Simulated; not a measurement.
# The first electron to leave Cf¹²⁺

Cf¹²⁺ stands in [Hg] 5f(5/2: 4, 7/2: 0) 6p(1/2: 2, 3/2: 0). From which sub-shell is an electron easiest to take? Each removal is a run of its own. The parent's configuration is the lowest that an earlier search found at this level.

Program: a radial shooting solver on a logarithmic mesh, Libxc functionals. Level of theory: Dirac Kohn-Sham, relativistic LDA (MacDonald-Vosko exchange, VWN5 correlation), spin-unpolarised, spherical densities, finite nucleus. These are calculated values, not measurements, unless marked.

5 further runs of the same task are left out: 1 that didn't finish, 4 set aside as unsound or not needed.

## 1. Starting point

```
element            : californium (Z = 98)
charge             : +12
electrons          : 86
configuration      : [Hg] 5f(5/2: 4, 7/2: 0) 6p(1/2: 2, 3/2: 0)
nuclear rms radius : 5.8435 fm
```

In the logs a row gives level, spin channel, occupation and eigenvalue; Etot, Ekin, Encl (electron-nucleus), Eh (Hartree) and Exc are energies, all in hartree; err is the last residual, it the number of iterations.

A shell typed twice in an input gives the lower j, then the higher j.

## 2. The parent, Cf¹²⁺

From an earlier run at this level the parent has E = -32935.234033 hartree and these outer levels (eV):

```
level  occupation  energy (eV)
5p3/2           4      -444.80
5d3/2           4      -335.61
5d5/2           6      -322.24
6s1/2           2      -236.88
6p1/2           2      -210.26
5f5/2           4      -197.17
5f7/2           0      -194.66
6p3/2           0      -188.03
```

## 3. Remove 5f5/2: [Hg] 5f(5/2: 3, 7/2: 0) 6p(1/2: 2, 3/2: 0)

The run's settings:

```text
Z 98
configuration [Hg] 5f3 5f0 6p2 6p0
relativity Dirac
functional lda_x_rel,vwn5
spin unpolarised
j_filling energy
nucleus finite rms 5.8435 fm
c 137.035999084
```

Output:

```text
1s1/2   1   2.0000       -4933.25360969
2s1/2   1   2.0000        -952.08020640
2p1/2   1   2.0000        -921.82869231
2p3/2   1   4.0000        -731.59639439
3s1/2   1   2.0000        -251.89159239
3p1/2   1   2.0000        -237.79608414
3p3/2   1   4.0000        -193.17074798
3d3/2   1   4.0000        -170.88775584
3d5/2   1   6.0000        -162.11895980
4s1/2   1   2.0000         -72.86552628
4p1/2   1   2.0000         -66.32626823
4p3/2   1   4.0000         -54.28184762
4d3/2   1   4.0000         -43.89229699
4d5/2   1   6.0000         -41.71379206
4f5/2   1   6.0000         -27.96791730
4f7/2   1   8.0000         -27.36633322
5s1/2   1   2.0000         -23.16082561
5p1/2   1   2.0000         -20.46014398
5p3/2   1   4.0000         -17.29032931
5d3/2   1   4.0000         -13.25949768
5d5/2   1   6.0000         -12.76034196
5f5/2   1   3.0000          -8.11022720
5f7/2   1   0.0000          -8.01328353
6s1/2   1   2.0000          -9.47275213
6p1/2   1   2.0000          -8.46966027
6p3/2   1   0.0000          -7.60686381
Etot -32927.55817352377
Ekin 41589.82667756258
Encl -85521.20831622093
Eh 11430.523805331453
Exc -426.70034019687887
err 3.762435774269374e-09
it 15
```

E − E(parent) = 208.87 eV.

## 4. Remove 6p1/2: [Hg] 5f(5/2: 4, 7/2: 0) 6p(1/2: 1, 3/2: 0)

Settings, as their differences from step 3:

```diff
@@ -1,3 +1,3 @@
 Z 98
-configuration [Hg] 5f3 5f0 6p2 6p0
+configuration [Hg] 5f4 5f0 6p1 6p0
 relativity Dirac
```

Output:

```text
1s1/2   1   2.0000       -4933.12255508
2s1/2   1   2.0000        -951.90078828
2p1/2   1   2.0000        -921.65895078
2p3/2   1   4.0000        -731.41606608
3s1/2   1   2.0000        -251.67801458
3p1/2   1   2.0000        -237.58476277
3p3/2   1   4.0000        -192.95697990
3d3/2   1   4.0000        -170.67528832
3d5/2   1   6.0000        -161.90531786
4s1/2   1   2.0000         -72.66356866
4p1/2   1   2.0000         -66.12435645
4p3/2   1   4.0000         -54.08275424
4d3/2   1   4.0000         -43.69242822
4d5/2   1   6.0000         -41.51461427
4f5/2   1   6.0000         -27.76400604
4f7/2   1   8.0000         -27.16290137
5s1/2   1   2.0000         -22.98165155
5p1/2   1   2.0000         -20.28386682
5p3/2   1   4.0000         -17.12641683
5d3/2   1   4.0000         -13.10581655
5d5/2   1   6.0000         -12.61102165
5f5/2   1   4.0000          -7.98628360
5f7/2   1   0.0000          -7.89148040
6s1/2   1   2.0000          -9.39243641
6p1/2   1   1.0000          -8.39666710
6p3/2   1   0.0000          -7.54566225
Etot -32927.17306890949
Ekin 41586.062098806855
Encl -85532.36848336647
Eh 11446.2023843975
Exc -427.0690687473715
err 2.1923044560159148e-09
it 15
```

E − E(parent) = 219.35 eV.

## 5. Remove 6s1/2: [Xe] 4f14 5d10 5f(5/2: 4, 7/2: 0) 6s1 6p(1/2: 2, 3/2: 0)

Settings, as their differences from step 4:

```diff
@@ -1,3 +1,3 @@
 Z 98
-configuration [Hg] 5f4 5f0 6p1 6p0
+configuration [Xe] 4f14 5d10 5f4 5f0 6s1 6p2 6p0
 relativity Dirac
```

Output:

```text
1s1/2   1   2.0000       -4933.14796292
2s1/2   1   2.0000        -951.93048826
2p1/2   1   2.0000        -921.68655453
2p3/2   1   4.0000        -731.44502393
3s1/2   1   2.0000        -251.70997833
3p1/2   1   2.0000        -237.61621959
3p3/2   1   4.0000        -192.98885486
3d3/2   1   4.0000        -170.70708660
3d5/2   1   6.0000        -161.93722980
4s1/2   1   2.0000         -72.69632204
4p1/2   1   2.0000         -66.15698027
4p3/2   1   4.0000         -54.11536367
4d3/2   1   4.0000         -43.72505421
4d5/2   1   6.0000         -41.54722341
4f5/2   1   6.0000         -27.79672141
4f7/2   1   8.0000         -27.19560880
5s1/2   1   2.0000         -23.01258545
5p1/2   1   2.0000         -20.31452367
5p3/2   1   4.0000         -17.15601081
5d3/2   1   4.0000         -13.13427585
5d5/2   1   6.0000         -12.63901832
5f5/2   1   4.0000          -8.01095205
5f7/2   1   0.0000          -7.91587799
6s1/2   1   1.0000          -9.41106455
6p1/2   1   2.0000          -8.41411418
6p3/2   1   0.0000          -7.56115956
Etot -32926.176710759486
Ekin 41584.5767319219
Encl -85527.35064036578
Eh 11443.60707046738
Exc -427.00987278298396
err 2.143086200525499e-09
it 15
```

E − E(parent) = 246.46 eV.

## 6. Remove 5d5/2: [Xe] 4f14 5d(3/2: 4, 5/2: 5) 5f(5/2: 4, 7/2: 0) 6s2 6p(1/2: 2, 3/2: 0)

Settings, as their differences from step 5:

```diff
@@ -1,3 +1,3 @@
 Z 98
-configuration [Xe] 4f14 5d10 5f4 5f0 6s1 6p2 6p0
+configuration [Xe] 4f14 5d4 5d5 5f4 5f0 6s2 6p2 6p0
 relativity Dirac
```

Output:

```text
1s1/2   1   2.0000       -4933.44631944
2s1/2   1   2.0000        -952.26339961
2p1/2   1   2.0000        -922.01715534
2p3/2   1   4.0000        -731.77920228
3s1/2   1   2.0000        -252.02163659
3p1/2   1   2.0000        -237.92976018
3p3/2   1   4.0000        -193.29887805
3d3/2   1   4.0000        -171.02425931
3d5/2   1   6.0000        -162.25291226
4s1/2   1   2.0000         -72.98769293
4p1/2   1   2.0000         -66.44883989
4p3/2   1   4.0000         -54.40237316
4d3/2   1   4.0000         -44.01356664
4d5/2   1   6.0000         -41.83425219
4f5/2   1   6.0000         -28.08431502
4f7/2   1   8.0000         -27.48249800
5s1/2   1   2.0000         -23.25259660
5p1/2   1   2.0000         -20.54956902
5p3/2   1   4.0000         -17.36921536
5d3/2   1   4.0000         -13.33152211
5d5/2   1   5.0000         -12.82934277
5f5/2   1   4.0000          -8.16348757
5f7/2   1   0.0000          -8.06530434
6s1/2   1   2.0000          -9.50397643
6p1/2   1   2.0000          -8.49762484
6p3/2   1   0.0000          -7.62965653
Etot -32922.90014904156
Ekin 41585.45610913675
Encl -85502.64458536915
Eh 11420.7438262338
Exc -426.45549904295547
err 2.325601930838973e-09
it 15
```

E − E(parent) = 335.62 eV.

## 7. All runs together

```csv
case,final configuration,Δ-SCF (eV),−ε of the level emptied (eV)
remove 5f5/2,"[Hg] 5f(5/2: 3, 7/2: 0) 6p(1/2: 2, 3/2: 0)",208.87,197.17
remove 6p1/2,"[Hg] 5f(5/2: 4, 7/2: 0) 6p(1/2: 1, 3/2: 0)",219.35,210.26
remove 6s1/2,"[Xe] 4f14 5d10 5f(5/2: 4, 7/2: 0) 6s1 6p(1/2: 2, 3/2: 0)",246.46,236.88
remove 5d5/2,"[Xe] 4f14 5d(3/2: 4, 5/2: 5) 5f(5/2: 4, 7/2: 0) 6s2 6p(1/2: 2, 3/2: 0)",335.62,322.24
```

In words: Removal from 5f5/2 costs least (208.87 eV), ahead of 6p1/2 (219.35 eV). 5f5/2 is also the highest occupied level of the parent. NIST lists 225 eV (theoretical), between the same two configurations. Spin polarisation and multiplet splitting are left out, so open shells lie too high by an amount that depends on their filling.

Cost: 5 timed runs behind this took 0.41 to 0.55 s of wall time each (median 0.53 s), on one thread (processor not recorded).
